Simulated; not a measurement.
# An interface of Mo on SiC, part 2 of 3

The task, for SiC: strain Mo to the base's plane, then build the interface, and read its line-up and energy.

DFT PBE, scalar-relativistic, plane waves, PAW.

## Step 6: The interface relaxed

The COD entry's cell or inner coordinates are ideal or old and differ from later refinements, so a difference from it is no clean test against experiment.

input.yaml reads:

```yaml
crystal:
  lattice:
    - [3.0969355071, 0.0, 0.0]
    - [0.0, 9.2908065212, 0.0]
    - [0.0, 0.0, 16.4102075344]
  atoms:
    - { symbol: C, position: [0.0, 0.1666666667, 0.0304688407] }
    - { symbol: C, position: [0.0, 0.5, 0.0304688407] }
    - { symbol: C, position: [0.0, 0.8333333333, 0.0304688407] }
    - { symbol: Si, position: [-0.5, -0.1666666667, 0.0971914612] }
    - { symbol: Si, position: [-0.5, 0.1666666667, 0.0971914612] }
    - { symbol: Si, position: [-0.5, 0.5, 0.0971914612] }
    - { symbol: C, position: [-0.5, 0.0, 0.1639140817] }
    - { symbol: C, position: [-0.5, 0.3333333333, 0.1639140817] }
    - { symbol: C, position: [-0.5, 0.6666666667, 0.1639140817] }
    - { symbol: Si, position: [-1.0, -0.3333333333, 0.2306367021] }
    - { symbol: Si, position: [-1.0, 0.0, 0.2306367021] }
    - { symbol: Si, position: [-1.0, 0.3333333333, 0.2306367021] }
    - { symbol: C, position: [-1.0, -0.1666666667, 0.2973593226] }
    - { symbol: C, position: [-1.0, 0.1666666667, 0.2973593226] }
    - { symbol: C, position: [-1.0, 0.5, 0.2973593226] }
    - { symbol: Si, position: [-1.5, -0.5, 0.364081943] }
    - { symbol: Si, position: [-1.5, -0.1666666667, 0.364081943] }
    - { symbol: Si, position: [-1.5, 0.1666666667, 0.364081943] }
    - { symbol: C, position: [-1.5, -0.3333333333, 0.4308045635] }
    - { symbol: C, position: [-1.5, 0.0, 0.4308045635] }
    - { symbol: C, position: [-1.5, 0.3333333333, 0.4308045635] }
    - { symbol: Si, position: [-2.0, -0.6666666667, 0.497527184] }
    - { symbol: Si, position: [-2.0, -0.3333333333, 0.497527184] }
    - { symbol: Si, position: [-2.0, 0.0, 0.497527184] }
    - { symbol: Mo, position: [-2.0, 0.0, 0.6638870544] }
    - { symbol: Mo, position: [-1.5, 0.25, 0.6638870544] }
    - { symbol: Mo, position: [-2.0, -0.5, 0.6638870544] }
    - { symbol: Mo, position: [-1.5, -0.25, 0.6638870544] }
    - { symbol: Mo, position: [-2.5015705801, 0.0, 0.7987324908] }
    - { symbol: Mo, position: [-2.0015705801, 0.25, 0.7987324908] }
    - { symbol: Mo, position: [-2.5015705801, -0.5, 0.7987324908] }
    - { symbol: Mo, position: [-2.0015705801, -0.25, 0.7987324908] }
    - { symbol: Mo, position: [-3.0031411602, 0.0, 0.9335779272] }
    - { symbol: Mo, position: [-2.5031411602, 0.25, 0.9335779272] }
    - { symbol: Mo, position: [-3.0031411602, -0.5, 0.9335779272] }
    - { symbol: Mo, position: [-2.5031411602, -0.25, 0.9335779272] }
basis:
  ecutwfc: 420
kpoints:
  mp_grid: { grid: [11, 4, 2] }
hamiltonian:
  xc: pbe
scf:
  occupations: { method: gaussian, width: 0.1 }
output:
  forces: true
  stress: true
  eigenvalues: true
  populations: true
  write_density: true
  write_potential: true
  elf: true
  volumetric_format: npy
relax:
  adjacent_minimum: "off"
  f_tol: 0.02
  max_steps: 70
  cell: { fix: [a, b, gamma, alpha, beta], stress_tol: 0.15 }
```

Command:

```console
dft run input.yaml --threads 4 --pin off --max-ram 10240MiB --backend cpu --events-out ev --progress --plain --runs-dir out
```

Log:

```text
Warning: RAYON_NUM_THREADS=4 ignored (pool sized by the plan → 4); use --threads N
Engine: dft, x86_64-unknown-linux-gnu
Pseudopotentials: kind: paw
Pseudopotential: C, paw, valence charge 4, recommended cutoff 420 eV (normal), C.paw
Pseudopotential: Si, paw, valence charge 4, recommended cutoff 420 eV (normal), Si.paw
Pseudopotential: Mo, paw, valence charge 14, recommended cutoff 420 eV (normal), Mo.paw
Functional definition: PBE
  parameter kappa = 0.804
  parameter beta = 0.06672455060314922
  exchange = pbe_x(kappa = kappa, mu = beta*pi^2/3)
  correlation = pbe_c(beta = beta)
Crystal: 36 atoms, lattice volume = 472.171 Å³
Basis set: ecut = 420 eV, 9223 PW (Γ), exchange–correlation on 48×128×240 points (8 copies of the dense FFT grid, shifted against one another)
Bands: 168, of which v1, the nominal top of the filled ones, is band 132 counted from 1 (131 counted from 0)
Symmetry: 2 space group operations
Space group: Pm (ITA 6), of the structure as read, at distance tolerance 7.8e-5 Å
k-points: 36 of 88 (time reversal used)
Non-local potential: C, projectors of the file, l = 0: 2, l = 1: 2, l = 2: 1
Non-local potential: Si, projectors of the file, l = 0: 2, l = 1: 2, l = 2: 2
Non-local potential: Mo, projectors of the file, l = 0: 3, l = 1: 2, l = 2: 2, l = 3: 1
PAW form: soft (Blöchl's): semilocal exchange-correlation on the pseudo side does not see the compensation charge
PAW one-centre angular grid: C, 110 points (default); XC on 64 Gauss nodes
PAW one-centre angular grid: Si, 110 points (default); XC on 64 Gauss nodes
PAW one-centre angular grid: Mo, 590 points (default); XC on 64 Gauss nodes
Initial density: superposition of atomic densities (neutral atoms: chi_scale 0, normalization atom), corrected by the library's trained network
Initial wavefunctions: pseudopotential atomic-orbital guess
Functional: x = pbe(κ = 0.804, μ = 0.2195149727645171), c = pbe(β = 0.06672455060314922)
SCF iter   1: F=—  HF=-70105.684764 eV  |F-HF|=—  |Δ(HF+E_count)|=         —  Δρ=9.87e-3  dr2=4.33e0  ethr=1.77e-3  ⟨swp⟩=7.1  Hψ=25303  notcnv=0  defer=17
preconditioner: auto → Kerker (q_TF=auto, 2.476 Å⁻¹)  [metal: Δε(μ)=0.011 eV  Ē_g=7.190 eV  σ=0.100 eV  W_gap=0.06  n_scr=128 (ndim 8)  ℏωp=22.1 eV  f_vac=0.000  D(μ)=10.41/eV (n_scr^D=42)]
SCF iter   2: F=—  HF=-70105.564117 eV  |F-HF|=—  |Δ(HF+E_count)|=   1.21e-1  Δρ=5.55e-3  dr2=2.24e0  ethr=1.64e-3  ⟨swp⟩=1.0  Hψ=6984  notcnv=0  defer=19
SCF iter   3: F=—  HF=-70105.461880 eV  |F-HF|=—  |Δ(HF+E_count)|=   1.02e-1  Δρ=1.43e-3  dr2=2.30e-1  ethr=8.47e-4  ⟨swp⟩=2.0  Hψ=5448  notcnv=0  defer=26
SCF iter   4: F=—  HF=-70105.448819 eV  |F-HF|=—  |Δ(HF+E_count)|=   1.31e-2  Δρ=6.85e-4  dr2=5.63e-2  ethr=8.71e-5  ⟨swp⟩=1.5  Hψ=5903  notcnv=0  defer=108
SCF iter   5: F=—  HF=-70105.444543 eV  |F-HF|=—  |Δ(HF+E_count)|=   4.28e-3  Δρ=3.30e-4  dr2=8.94e-3  ethr=2.13e-5  ⟨swp⟩=1.5  Hψ=6283  notcnv=0  defer=248
SCF iter   6: F=—  HF=-70105.443482 eV  |F-HF|=—  |Δ(HF+E_count)|=   1.06e-3  Δρ=1.78e-4  dr2=1.52e-3  ethr=3.39e-6  ⟨swp⟩=1.9  Hψ=7094  notcnv=0  defer=265
SCF iter   7: F=—  HF=-70105.443309 eV  |F-HF|=—  |Δ(HF+E_count)|=   1.73e-4  Δρ=7.45e-5  dr2=2.27e-4  ethr=5.77e-7  ⟨swp⟩=2.0  Hψ=7539  notcnv=0  defer=265
SCF iter   8: F=—  HF=-70105.443285 eV  |F-HF|=—  |Δ(HF+E_count)|=   2.40e-5  Δρ=2.56e-5  dr2=4.73e-5  ethr=8.62e-8  ⟨swp⟩=2.0  Hψ=7633  notcnv=0  defer=265
SCF iter   9: F=—  HF=-70105.443818 eV  |F-HF|=—  |Δ(HF+E_count)|=   5.33e-4  Δρ=9.55e-6  dr2=6.87e-6  ethr=1.79e-8  ⟨swp⟩=1.8  Hψ=6091  notcnv=0  defer=277
SCF iter  10: F=—  HF=-70105.443817 eV  |F-HF|=—  |Δ(HF+E_count)|=   4.35e-7  Δρ=3.89e-6  dr2=5.05e-7  ethr=2.60e-9  ⟨swp⟩=1.9  Hψ=6518  notcnv=0  defer=277
SCF iter  11: F=-70105.443817 eV  HF=-70105.443817 eV  |F-HF|=2.91e-8  |Δ(HF+E_count)|=   3.48e-8  Δρ=1.67e-6  dr2=4.48e-8  ethr=3.79e-11  ⟨swp⟩=15.1  Hψ=43351  notcnv=0
SCF 1 converged in 11 iterations: F = -70105.443817 eV  dr2 = 4.48e-8
relax step   1: F+E_penalty+E_count = -70105.44381731 eV  Δ(F+E_penalty+E_count) = +0.000e0 eV  max|allowed force component| = 1.459e1 eV/Å  Δτ_max = 0.0000 Å  P = -3.086 GPa  Ω = 472.171 Å³  fix = [a, b, alpha, beta, gamma]  reactions: a -3.566, b -6.280 GPa; beta -0.076 GPa/rad  (11 SCF iters, dr2 threshold 1.00e-7 eV, accepted)
[... from here on, the SCF cycles and remarks between the steps are left out ...]
relax step   2: F+E_penalty+E_count = -70108.31949997 eV  Δ(F+E_penalty+E_count) = -2.876e0 eV  max|allowed force component| = 5.897e0 eV/Å  Δτ_max = 0.1948 Å  P = -1.864 GPa  Ω = 462.479 Å³  energy of the carried Pulay correction = +1.022e-2 eV  fix = [a, b, alpha, beta, gamma]  reactions: a -2.795, b -4.313 GPa; beta -0.032 GPa/rad  (9 SCF iters, dr2 threshold 3.60e-6 eV, accepted)
relax step   3: F+E_penalty+E_count = -70109.24657589 eV  Δ(F+E_penalty+E_count) = -9.271e-1 eV  max|allowed force component| = 2.246e0 eV/Å  Δτ_max = 0.1949 Å  P = -0.297 GPa  Ω = 454.747 Å³  energy of the carried Pulay correction = +1.852e-2 eV  fix = [a, b, alpha, beta, gamma]  reactions: a -2.423, b -2.636 GPa; beta -0.013 GPa/rad  (10 SCF iters, dr2 threshold 3.60e-6 eV, accepted)
relax step   4: F+E_penalty+E_count = -70109.45172897 eV  Δ(F+E_penalty+E_count) = -2.052e-1 eV  max|allowed force component| = 4.439e-1 eV/Å  Δτ_max = 0.0661 Å  P = -2.357 GPa  Ω = 458.524 Å³  energy of the carried Pulay correction = +1.444e-2 eV  fix = [a, b, alpha, beta, gamma]  reactions: a -2.916, b -3.530 GPa; beta +0.019 GPa/rad  (9 SCF iters, dr2 threshold 3.60e-6 eV, accepted)
relax step   5: F+E_penalty+E_count = -70109.47382727 eV  Δ(F+E_penalty+E_count) = -2.210e-2 eV  max|allowed force component| = 1.491e-1 eV/Å  Δτ_max = 0.0378 Å  P = -2.084 GPa  Ω = 458.163 Å³  energy of the carried Pulay correction = +1.483e-2 eV  fix = [a, b, alpha, beta, gamma]  reactions: a -2.860, b -3.395 GPa; beta -0.002 GPa/rad  (7 SCF iters, dr2 threshold 3.60e-6 eV, accepted)
relax step   6: F+E_penalty+E_count = -70109.48075870 eV  Δ(F+E_penalty+E_count) = -6.931e-3 eV  max|allowed force component| = 2.801e-2 eV/Å  Δτ_max = 0.0207 Å  P = -2.093 GPa  Ω = 457.981 Å³  energy of the carried Pulay correction = +1.503e-2 eV  fix = [a, b, alpha, beta, gamma]  reactions: a -2.861, b -3.430 GPa; beta +0.025 GPa/rad  (7 SCF iters, dr2 threshold 1.39e-6 eV, accepted)
relax step   7: F+E_penalty+E_count = -70109.48096379 eV  Δ(F+E_penalty+E_count) = -2.051e-4 eV  max|allowed force component| = 1.605e-2 eV/Å  Δτ_max = 0.0029 Å  P = -2.099 GPa  Ω = 458.004 Å³  energy of the carried Pulay correction = +1.500e-2 eV  fix = [a, b, alpha, beta, gamma]  reactions: a -2.864, b -3.431 GPa; beta +0.010 GPa/rad  (6 SCF iters, dr2 threshold 4.90e-8 eV, accepted)
relax step   8: F+E_penalty+E_count = -70109.48101243 eV  Δ(F+E_penalty+E_count) = -4.864e-5 eV  max|allowed force component| = 6.649e-3 eV/Å  Δτ_max = 0.0009 Å  P = -2.097 GPa  Ω = 457.999 Å³  energy of the carried Pulay correction = +1.501e-2 eV  fix = [a, b, alpha, beta, gamma]  reactions: a -2.864, b -3.424 GPa; beta +0.007 GPa/rad  (7 SCF iters, accepted)
relax step   9: F+E_penalty+E_count = -70109.48103191 eV  Δ(F+E_penalty+E_count) = -1.949e-5 eV  max|allowed force component| = 2.922e-3 eV/Å  Δτ_max = 0.0006 Å  P = -2.094 GPa  Ω = 457.991 Å³  energy of the carried Pulay correction = +1.502e-2 eV  fix = [a, b, alpha, beta, gamma]  reactions: a -2.862, b -3.421 GPa; beta +0.009 GPa/rad  (6 SCF iters, accepted)
relax step  10: F+E_penalty+E_count = -70109.48103854 eV  Δ(F+E_penalty+E_count) = -6.631e-6 eV  max|allowed force component| = 2.840e-3 eV/Å  Δτ_max = 0.0007 Å  P = -2.094 GPa  Ω = 457.990 Å³  energy of the carried Pulay correction = +1.502e-2 eV  fix = [a, b, alpha, beta, gamma]  reactions: a -2.862, b -3.420 GPa; beta +0.013 GPa/rad  (6 SCF iters, accepted)
relax step  11: F+E_penalty+E_count = -70109.48105623 eV  Δ(F+E_penalty+E_count) = -1.769e-5 eV  max|allowed force component| = 6.727e-3 eV/Å  Δτ_max = 0.0026 Å  P = -2.094 GPa  Ω = 457.988 Å³  energy of the carried Pulay correction = +1.502e-2 eV  fix = [a, b, alpha, beta, gamma]  reactions: a -2.863, b -3.419 GPa; beta +0.022 GPa/rad  (6 SCF iters, accepted)
relax step  12: F+E_penalty+E_count = -70109.48112911 eV  Δ(F+E_penalty+E_count) = -7.288e-5 eV  max|allowed force component| = 2.369e-2 eV/Å  Δτ_max = 0.0132 Å  P = -2.098 GPa  Ω = 457.993 Å³  energy of the carried Pulay correction = +1.502e-2 eV  fix = [a, b, alpha, beta, gamma]  reactions: a -2.865, b -3.417 GPa; beta +0.071 GPa/rad  (8 SCF iters, accepted)
relax step  13: F+E_penalty+E_count = -70109.46941528 eV  Δ(F+E_penalty+E_count) = +1.171e-2 eV  max|allowed force component| = 2.715e-1 eV/Å  Δτ_max = 0.1950 Å  P = -1.999 GPa  Ω = 457.978 Å³  energy of the carried Pulay correction = +1.503e-2 eV  fix = [a, b, alpha, beta, gamma]  (11 SCF iters, dr2 threshold 3.51e-8 eV, rejected (line search))
relax step  14: F+E_penalty+E_count = -70109.48459535 eV  Δ(F+E_penalty+E_count) = -3.466e-3 eV  max|allowed force component| = 7.249e-2 eV/Å  Δτ_max = 0.0975 Å  P = -2.108 GPa  Ω = 458.067 Å³  energy of the carried Pulay correction = +1.494e-2 eV  fix = [a, b, alpha, beta, gamma]  reactions: a -2.829, b -3.478 GPa; beta +0.363 GPa/rad  (12 SCF iters, accepted)
relax step  15: F+E_penalty+E_count = -70109.48531695 eV  Δ(F+E_penalty+E_count) = -7.216e-4 eV  max|allowed force component| = 9.674e-2 eV/Å  Δτ_max = 0.0274 Å  P = -2.137 GPa  Ω = 458.151 Å³  energy of the carried Pulay correction = +1.485e-2 eV  fix = [a, b, alpha, beta, gamma]  reactions: a -2.801, b -3.521 GPa; beta +0.462 GPa/rad  (7 SCF iters, dr2 threshold 3.28e-7 eV, accepted)
relax step  16: F+E_penalty+E_count = -70109.48650975 eV  Δ(F+E_penalty+E_count) = -1.193e-3 eV  max|allowed force component| = 1.237e-1 eV/Å  Δτ_max = 0.0369 Å  P = -2.137 GPa  Ω = 458.174 Å³  energy of the carried Pulay correction = +1.482e-2 eV  fix = [a, b, alpha, beta, gamma]  reactions: a -2.750, b -3.568 GPa; beta +0.594 GPa/rad  (7 SCF iters, dr2 threshold 5.85e-7 eV, accepted)
relax step  17: F+E_penalty+E_count = -70109.49333102 eV  Δ(F+E_penalty+E_count) = -6.821e-3 eV  max|allowed force component| = 1.994e-1 eV/Å  Δτ_max = 0.1105 Å  P = -2.125 GPa  Ω = 458.187 Å³  energy of the carried Pulay correction = +1.481e-2 eV  fix = [a, b, alpha, beta, gamma]  reactions: a -2.486, b -3.809 GPa; beta +0.941 GPa/rad  (9 SCF iters, dr2 threshold 9.56e-7 eV, accepted)
relax step  18: F+E_penalty+E_count = -70109.50117557 eV  Δ(F+E_penalty+E_count) = -7.845e-3 eV  max|allowed force component| = 2.279e-1 eV/Å  Δτ_max = 0.0649 Å  P = -2.088 GPa  Ω = 457.983 Å³  energy of the carried Pulay correction = +1.503e-2 eV  fix = [a, b, alpha, beta, gamma]  reactions: a -2.330, b -3.952 GPa; beta +0.963 GPa/rad  (7 SCF iters, dr2 threshold 2.48e-6 eV, accepted)
relax step  19: F+E_penalty+E_count = -70109.50672676 eV  Δ(F+E_penalty+E_count) = -5.551e-3 eV  max|allowed force component| = 7.593e-1 eV/Å  Δτ_max = 0.1840 Å  P = -2.118 GPa  Ω = 457.605 Å³  energy of the carried Pulay correction = +1.543e-2 eV  fix = [a, b, alpha, beta, gamma]  reactions: a -1.969, b -4.357 GPa; beta +1.246 GPa/rad  (8 SCF iters, dr2 threshold 3.24e-6 eV, accepted)
relax step  20: F+E_penalty+E_count = -70109.51901212 eV  Δ(F+E_penalty+E_count) = -1.229e-2 eV  max|allowed force component| = 2.904e-1 eV/Å  Δτ_max = 0.0875 Å  P = -1.998 GPa  Ω = 456.986 Å³  energy of the carried Pulay correction = +1.610e-2 eV  fix = [a, b, alpha, beta, gamma]  reactions: a -2.175, b -4.267 GPa; beta +0.401 GPa/rad  (8 SCF iters, dr2 threshold 3.60e-6 eV, accepted)
relax step  21: F+E_penalty+E_count = -70109.53243921 eV  Δ(F+E_penalty+E_count) = -1.343e-2 eV  max|allowed force component| = 4.940e-1 eV/Å  Δτ_max = 0.2000 Å  P = -2.281 GPa  Ω = 456.793 Å³  energy of the carried Pulay correction = +1.631e-2 eV  fix = [a, b, alpha, beta, gamma]  reactions: a -2.474, b -4.478 GPa; beta +0.606 GPa/rad  (7 SCF iters, dr2 threshold 3.60e-6 eV, accepted)
relax step  22: F+E_penalty+E_count = -70109.50873832 eV  Δ(F+E_penalty+E_count) = +2.370e-2 eV  max|allowed force component| = 3.102e-1 eV/Å  Δτ_max = 0.1481 Å  P = -2.493 GPa  Ω = 458.116 Å³  energy of the carried Pulay correction = +1.488e-2 eV  fix = [a, b, alpha, beta, gamma]  (7 SCF iters, dr2 threshold 3.60e-6 eV, rejected (line search))
relax step  23: F+E_penalty+E_count = -70109.55442432 eV  Δ(F+E_penalty+E_count) = -2.199e-2 eV  max|allowed force component| = 1.610e-1 eV/Å  Δτ_max = 0.0740 Å  P = -2.263 GPa  Ω = 456.786 Å³  energy of the carried Pulay correction = +1.631e-2 eV  fix = [a, b, alpha, beta, gamma]  reactions: a -2.553, b -4.299 GPa; beta +0.162 GPa/rad  (12 SCF iters, accepted)
relax step  24: F+E_penalty+E_count = -70109.55383410 eV  Δ(F+E_penalty+E_count) = +5.902e-4 eV  max|allowed force component| = 1.932e-1 eV/Å  Δτ_max = 0.0389 Å  P = -2.341 GPa  Ω = 457.277 Å³  energy of the carried Pulay correction = +1.579e-2 eV  fix = [a, b, alpha, beta, gamma]  (8 SCF iters, dr2 threshold 1.62e-6 eV, rejected (line search))
relax step  25: F+E_penalty+E_count = -70109.56119773 eV  Δ(F+E_penalty+E_count) = -6.773e-3 eV  max|allowed force component| = 6.327e-2 eV/Å  Δτ_max = 0.0195 Å  P = -2.292 GPa  Ω = 456.879 Å³  energy of the carried Pulay correction = +1.621e-2 eV  fix = [a, b, alpha, beta, gamma]  reactions: a -2.588, b -4.305 GPa; beta +0.270 GPa/rad  (11 SCF iters, accepted)
Step cancelled. What follows is not a result of the run: it is the report of the last solve that finished, which converged after 11 SCF iterations.
Free energy (F): -70109.561198 eV
Harris-Foulkes:  -70109.561198 eV  (|F-HF|=5.24e-10)
Internal energy: -70109.502813 eV  (E = F + TS)
E sigma→0 (E₀):  -70109.532006 eV
Entropy (-TS):   -0.058384 eV (-1.622 meV/atom)
Fermi energy:    14.235169 eV
--- Per-component energies (eV) ---
  E_band       = -1082.498088
  E_kinetic    = 6884.438986
  E_local      = -40024.207748  (includes V_loc(G=0)·N_el)
  E_nonlocal   = 2333.336624
  E_hartree    = 17800.437187
  E_xc         = -3454.514373
  E_vxc        = -4042.881059  (∫ρ·V_xc dr)
  E_paw        = -45756.841503  (= ΣΔE_a)
  E_vpaw       = -1834.057072  (= ΣTr[D̂ρ^β])
  E_aug_tail   = 0.000564  (compensation charges beyond the density's cutoff)
  E_ewald      = -7892.152551
  E_smearing   = -0.058384  (= −TS)
  E_closure    = 0.000000  (closes the sum)
  Σ components = -70109.561198   (vs F -70109.561198, Δ=0.00e0)
--- Forces (eV/Å), atoms counted from 1 ---
  atom   1  C      0.00445908    -0.00609380     0.00964170
  atom   2  C      0.02219292     0.00000000     0.01024554
  atom   3  C      0.00445908     0.00609380     0.00964170
  atom   4  Si     0.00485635     0.01000376    -0.00959625
  atom   5  Si     0.00485635    -0.01000376    -0.00959625
  atom   6  Si    -0.05530948     0.00000000    -0.01691571
  atom   7  C     -0.00781500    -0.00000000     0.00461903
  atom   8  C      0.00783965     0.03221738    -0.02181670
  atom   9  C      0.00783965    -0.03221738    -0.02181670
  atom  10  Si    -0.00899601     0.00348378     0.02102805
  atom  11  Si     0.00614206     0.00000000     0.00124004
  atom  12  Si    -0.00899601    -0.00348378     0.02102805
  atom  13  C      0.00621185     0.00147205    -0.01471762
  atom  14  C      0.00621185    -0.00147205    -0.01471762
  atom  15  C      0.00203037     0.00000000    -0.02969227
  atom  16  Si     0.00429229    -0.00000000     0.01856726
  atom  17  Si    -0.00075795    -0.00834937     0.02598346
  atom  18  Si    -0.00075795     0.00834937     0.02598346
  atom  19  C     -0.00097978    -0.01555882    -0.03265294
  atom  20  C     -0.00311788     0.00000000    -0.01163366
  atom  21  C     -0.00097978     0.01555882    -0.03265294
  atom  22  Si     0.00203170     0.01294787    -0.00341339
  atom  23  Si     0.00203170    -0.01294787    -0.00341339
  atom  24  Si     0.01529548    -0.00000000     0.02573324
  atom  25  Mo    -0.01822892    -0.00000000     0.02083300
  atom  26  Mo     0.00371853    -0.00642810     0.00685287
  atom  27  Mo    -0.00927385     0.00000000    -0.03581274
  atom  28  Mo     0.00371853     0.00642810     0.00685287
  atom  29  Mo     0.02485507    -0.00000000     0.01356649
  atom  30  Mo    -0.01519333     0.00577921    -0.00993115
  atom  31  Mo    -0.00231842    -0.00000000     0.01371069
  atom  32  Mo    -0.01519333    -0.00577921    -0.00993115
  atom  33  Mo    -0.01389262     0.00000000    -0.00645704
  atom  34  Mo    -0.01724917     0.00587613     0.00361403
  atom  35  Mo     0.06326966    -0.00000000     0.04202046
  atom  36  Mo    -0.01724917    -0.00587613     0.00361403
  max |Σ_I F_I| component: 8.43e-6 eV/Å
--- Stress (GPa, compression-positive) ---
       -2.760763       0.000000      -0.270100
        0.000000      -4.477718      -0.000000
       -0.270100      -0.000000      -0.155333
  P = ⅓ Tr σ = -2.4646 GPa (-24.646 kbar)
--- Band table (eV; the first three rows and the last of 36) ---
  k-point 0: bands = ["-47.0631", "-46.9932", "-46.9044", "-46.8199", "-46.7440", "-46.7130", "-46.6654", "-46.6247", "-46.5621", "-46.5329", "-46.5028", "-46.3558", "-21.6121", "-21.5795", "-21.3755", "-21.3336", "-21.2899", "-21.2262", "-21.1324", "-21.1204", "-21.1016", "-21.0639", "-21.0107", "-20.9526", "-20.9481", "-20.9110", "-20.8789", "-20.8363", "-20.8027", "-20.7626", "-20.7302", "-20.7074", "-20.6648", "-20.6634", "-20.6097", "-20.5574", "-20.5379", "-20.4566", "-20.4219", "-20.3886", "-20.3592", "-20.3252", "-20.2885", "-20.2771", "-20.2746", "-20.1559", "-20.1226", "-20.1003", "-1.8439", "-0.8564", "-0.4968", "-0.4639", "0.3304", "0.4152", "0.6072", "1.4431", "1.4876", "2.1928", "2.2275", "2.2326", "5.3852", "5.7513", "5.7735", "6.0142", "6.0594", "6.7884", "6.9547", "7.1851", "7.6124", "7.6599", "7.9770", "8.4417", "8.6920", "9.0373", "9.1368", "9.4110", "9.4623", "9.6095", "9.6482", "9.7732", "9.9429", "9.9969", "10.0800", "10.1179", "10.1928", "10.2304", "10.3236", "10.3823", "10.4050", "10.5691", "10.6232", "10.7335", "10.8087", "10.8349", "11.0624", "11.0997", "11.2070", "11.3383", "11.4163", "11.4287", "11.4751", "11.5576", "11.7024", "11.7779", "11.8280", "11.9067", "11.9630", "12.0440", "12.2012", "12.2881", "12.3930", "12.4391", "12.4572", "12.5345", "12.5547", "12.6565", "12.6907", "12.7447", "12.7952", "12.8807", "12.9383", "13.0860", "13.1463", "13.2755", "13.3232", "13.4743", "13.6575", "13.6674", "13.9227", "13.9804", "14.0050", "14.0756", "14.1555", "14.3950", "14.4443", "14.6344", "14.7329", "14.8336", "14.8855", "14.9003", "15.0172", "15.1401", "15.1870", "15.3425", "15.3931", "15.4580", "15.5909", "15.6835", "15.8904", "15.9043", "16.1349", "16.2475", "16.2512", "16.3709", "16.5155", "16.5504", "16.8382", "16.8749", "17.1014", "17.2311", "17.3077", "17.4249", "17.6422", "17.6501", "17.7318", "17.7892", "17.8830", "17.9907"]
[... 3 lines left out ...]
End of that report.
Error: SIGTERM received: cancelled by the caller after 25 completed ionic steps
```

It took 34 min on 4 threads of Intel Xeon Platinum 8488C (Sapphire Rapids), shared host.

The run hit its time limit, so its numbers aren't used.

## Step 7: Building the stack

12 atoms of Mo (110) lie on 24 atoms of SiC (100), repeated as a superlattice. The planes that meet are Si and Mo at one interface, C and Mo at the other. The film is shifted by (0.5, 0.5) of the plane's vectors.

The stack as built. Layers, bottom to top:

```
plane  atoms per cell  height over the lowest (Å)
    1              C3                        0.00
    2             Si3                        1.09
    3              C3                        2.19
    4             Si3                        3.28
    5              C3                        4.38
    6             Si3                        5.47
    7              C3                        6.57
    8             Si3                        7.66
    9             Mo4                       10.27
   10             Mo4                       12.49
   11             Mo4                       14.70
```

(Continued in part 3 of 3.)
